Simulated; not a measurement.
Molecular dynamics of HW12C12O

input.yaml

```yaml
crystal:
  lattice:
    - [5.7964, 0.0, 0.0]
    - [0.0, 5.6628, 0.0]
    - [0.0, 0.0, 21.693106]
  atoms:
    - { symbol: W, position: [0.0, 0.0, 0.0460976] }
    - { symbol: C, position: [0.0, 0.25, 0.1232316] }
    - { symbol: W, position: [0.25, 0.0, 0.1617986] }
    - { symbol: C, position: [0.25, 0.25, 0.2389327] }
    - { symbol: W, position: [0.0, 0.0, 0.2774997] }
    - { symbol: C, position: [0.0, 0.25, 0.3546337] }
    - { symbol: W, position: [0.0, 0.5, 0.0460976] }
    - { symbol: C, position: [0.0, 0.75, 0.1232316] }
    - { symbol: W, position: [0.25, 0.5, 0.1617986] }
    - { symbol: C, position: [0.25, 0.75, 0.2389327] }
    - { symbol: W, position: [0.0, 0.5, 0.2774997] }
    - { symbol: C, position: [0.0, 0.75, 0.3546337] }
    - { symbol: W, position: [0.5, 0.0, 0.0460976] }
    - { symbol: C, position: [0.5, 0.25, 0.1232316] }
    - { symbol: W, position: [0.75, 0.0, 0.1617986] }
    - { symbol: C, position: [0.75, 0.25, 0.2389327] }
    - { symbol: W, position: [0.5, 0.0, 0.2774997] }
    - { symbol: C, position: [0.5, 0.25, 0.3546337] }
    - { symbol: W, position: [0.5, 0.5, 0.0460976] }
    - { symbol: C, position: [0.5, 0.75, 0.1232316] }
    - { symbol: W, position: [0.75, 0.5, 0.1617986] }
    - { symbol: C, position: [0.75, 0.75, 0.2389327] }
    - { symbol: W, position: [0.5, 0.5, 0.2774997] }
    - { symbol: C, position: [0.5, 0.75, 0.3546337] }
    - { symbol: O, position: [0.7404605, -0.0134791, 0.4570789] }
    - { symbol: H, position: [0.7491065, 0.0387538, 0.4999496] }
basis:
  ecutwfc: 420.0
kpoints:
  mp_grid: { grid: [3, 3, 1] }
hamiltonian:
  xc: pbe
  pseudopotentials: { kind: paw, paw: { folder: soft_1 } }
scf:
  occupations: { method: fermi_dirac, width: 0.15 }
  lower_state_search: "off"
  max_iter: 65
md:
  timestep: 5.0
  n_steps: 130
  ensemble: nve
  initial_velocities: zero
  seed: 234027
  initial_site_velocities:
    - { site: 24, velocity: [0.0, 0.0, -0.075321] }
    - { site: 25, velocity: [0.0, 0.0, -0.075321] }
  constraints: [{ sites: [0, 6, 12, 18] }]
```

Run as:

```bash
$ dft run input.yaml --threads 4 --pin off --max-ram 10240MiB --backend cpu --events-out ev --progress --plain --runs-dir out
```

It starts from an unrelaxed structure (largest force component 3.01 eV/Å).

Output, in part (one step line in 2):

```
md step     0: t =     0.00 fs  T =  1758.3 K  F+E_penalty+E_count = -128196.14309219 eV  E_kin = 4.999984 eV  conserved = -128191.14310865 eV  (19 SCF iters)
md step     2: t =    10.00 fs  T =  3521.8 K  F+E_penalty+E_count = -128196.81982073 eV  E_kin = 10.015050 eV  conserved = -128186.80477058 eV  (10 SCF iters)
md step     4: t =    20.00 fs  T =  8983.5 K  F+E_penalty+E_count = -128195.46657769 eV  E_kin = 25.546445 eV  conserved = -128169.92013290 eV  (11 SCF iters)
md step     6: t =    30.00 fs  T =  7006.5 K  F+E_penalty+E_count = -128189.04096214 eV  E_kin = 19.924430 eV  conserved = -128169.11653229 eV  (12 SCF iters)
md step     8: t =    40.00 fs  T =  6834.8 K  F+E_penalty+E_count = -128189.11511493 eV  E_kin = 19.436135 eV  conserved = -128169.67898028 eV  (11 SCF iters)
md step    10: t =    50.00 fs  T = 65025.7 K  F+E_penalty+E_count = -128189.16742577 eV  E_kin = 184.914798 eV  conserved = -128004.25262761 eV  (14 SCF iters)
md step    12: t =    60.00 fs  T = 63278.5 K  F+E_penalty+E_count = -128191.00678518 eV  E_kin = 179.946283 eV  conserved = -128011.06050210 eV  (11 SCF iters)
md step    14: t =    70.00 fs  T = 65783.9 K  F+E_penalty+E_count = -128188.05630656 eV  E_kin = 187.070904 eV  conserved = -128000.98540274 eV  (10 SCF iters)
md step    16: t =    80.00 fs  T = 36300.9 K  F+E_penalty+E_count = -128193.50581812 eV  E_kin = 103.229467 eV  conserved = -128090.27635107 eV  (10 SCF iters)
md step    18: t =    90.00 fs  T = 169479.5 K  F+E_penalty+E_count = -128138.15138699 eV  E_kin = 481.952169 eV  conserved = -127656.19921791 eV  (19 SCF iters)
md step    20: t =   100.00 fs  T = 4100198.1 K  F+E_penalty+E_count = -128127.77999620 eV  E_kin = 11659.815325 eV  conserved = -116467.96467103 eV  (16 SCF iters)
md step    22: t =   110.00 fs  T = 4151417.4 K  F+E_penalty+E_count = -128164.20968353 eV  E_kin = 11805.468548 eV  conserved = -116358.74113530 eV  (13 SCF iters)
md step    24: t =   120.00 fs  T = 4199638.3 K  F+E_penalty+E_count = -128168.97776685 eV  E_kin = 11942.595238 eV  conserved = -116226.38252893 eV  (23 SCF iters)
md step    26: t =   130.00 fs  T = 3693963.4 K  F+E_penalty+E_count = -128064.95208731 eV  E_kin = 10504.597654 eV  conserved = -117560.35443362 eV  (14 SCF iters)
md step    28: t =   140.00 fs  T = 3746348.4 K  F+E_penalty+E_count = -127986.89228482 eV  E_kin = 10653.565900 eV  conserved = -117333.32638443 eV  (18 SCF iters)
md step    30: t =   150.00 fs  T = 9175913.3 K  F+E_penalty+E_count = -128014.67733653 eV  E_kin = 26093.728041 eV  conserved = -101920.94929561 eV  (12 SCF iters)
md step    32: t =   160.00 fs  T = 26537934.7 K  F+E_penalty+E_count = -127771.73117504 eV  E_kin = 75466.454994 eV  conserved = -52305.27618122 eV  (18 SCF iters)
md step    34: t =   170.00 fs  T = 61747728.5 K  F+E_penalty+E_count = -128140.85168275 eV  E_kin = 175593.249074 eV  conserved = 47452.39739137 eV  (16 SCF iters)
md step    36: t =   180.00 fs  T = 63855076.5 K  F+E_penalty+E_count = -127791.04606108 eV  E_kin = 181585.956586 eV  conserved = 53794.91052479 eV  (22 SCF iters)
md step    38: t =   190.00 fs  T = 67843659.9 K  F+E_penalty+E_count = -128003.74983610 eV  E_kin = 192928.370961 eV  conserved = 64924.62112529 eV  (23 SCF iters)
md step    40: t =   200.00 fs  T = 1083905055.3 K  F+E_penalty+E_count = -124064.15731905 eV  E_kin = 3082322.458454 eV  conserved = 2958258.30113508 eV  (16 SCF iters)
md step    42: t =   210.00 fs  T = 3929530310.9 K  F+E_penalty+E_count = -127088.49666679 eV  E_kin = 11174483.843420 eV  conserved = 11047395.34675295 eV  (25 SCF iters)
md step    44: t =   220.00 fs  T = 3947033171.4 K  F+E_penalty+E_count = -127975.27321227 eV  E_kin = 11224257.077532 eV  conserved = 11096281.80431933 eV  (22 SCF iters)
md step    46: t =   230.00 fs  T = 4458283275.4 K  F+E_penalty+E_count = -125027.31421956 eV  E_kin = 12678109.211082 eV  conserved = 12553081.89686218 eV  (17 SCF iters)
md step    48: t =   240.00 fs  T = 5817393685.0 K  F+E_penalty+E_count = -127411.71681506 eV  E_kin = 16543038.633330 eV  conserved = 16415626.91651519 eV  (16 SCF iters)
md step    50: t =   250.00 fs  T = 5844077797.4 K  F+E_penalty+E_count = -127527.42020975 eV  E_kin = 16618920.776854 eV  conserved = 16491393.35664387 eV  (15 SCF iters)
md step    51: t =   255.00 fs  T = 5886302714.6 K  F+E_penalty+E_count = -126710.40009833 eV  E_kin = 16738996.617325 eV  conserved = 16612286.21722680 eV  (34 SCF iters)
```

The calculation hadn't finished when its time ran out. The conserved energy changed by up to 6.4e+08 meV per atom, so the integration failed: the time step of 5 fs is too long for the fastest motions that this run met, and the later frames carry no physical meaning.

Mean squared displacements from the first frame to the last: W 8675.06 Å², C 4957140.33 Å², O 300.36 Å², H 12843100.67 Å².

Last frame:

```xyz
26
Lattice="5.7964 0.0000 0.0000 0.0000 5.6628 0.0000 0.0000 0.0000 21.6931" Properties=species:S:1:pos:R:3
W 0.000 0.000 1.000
C 1673.453 -769.999 -1370.617
W 6.588 12.873 4.436
C 5057.894 -4319.100 2827.399
W -5.922 5.119 5.493
C 107.993 -190.475 246.233
W 0.000 2.831 1.000
C 42.623 -9.751 51.538
W -0.066 3.750 -3.826
C 62.386 -45.895 -306.326
W -53.218 57.056 48.111
C -9.841 -10.588 19.742
W 2.898 0.000 1.000
C 18.657 0.519 11.233
W -62.567 136.520 145.539
C -1034.282 43.303 401.094
W -23.246 -125.747 -168.275
C -551.236 12.680 484.740
W 2.898 2.831 1.000
C 11.197 2.478 5.350
W 5.501 -3.060 2.815
C 124.918 49.516 -19.008
W 73.909 32.848 -4.128
C -25.261 -26.521 6.705
O 16.765 -4.319 21.175
H -1962.024 -1313.418 2703.588
```

Time of the run: 77 min on 4 threads of Arm Neoverse V2, on a shared host, peak memory 2.4 GiB.
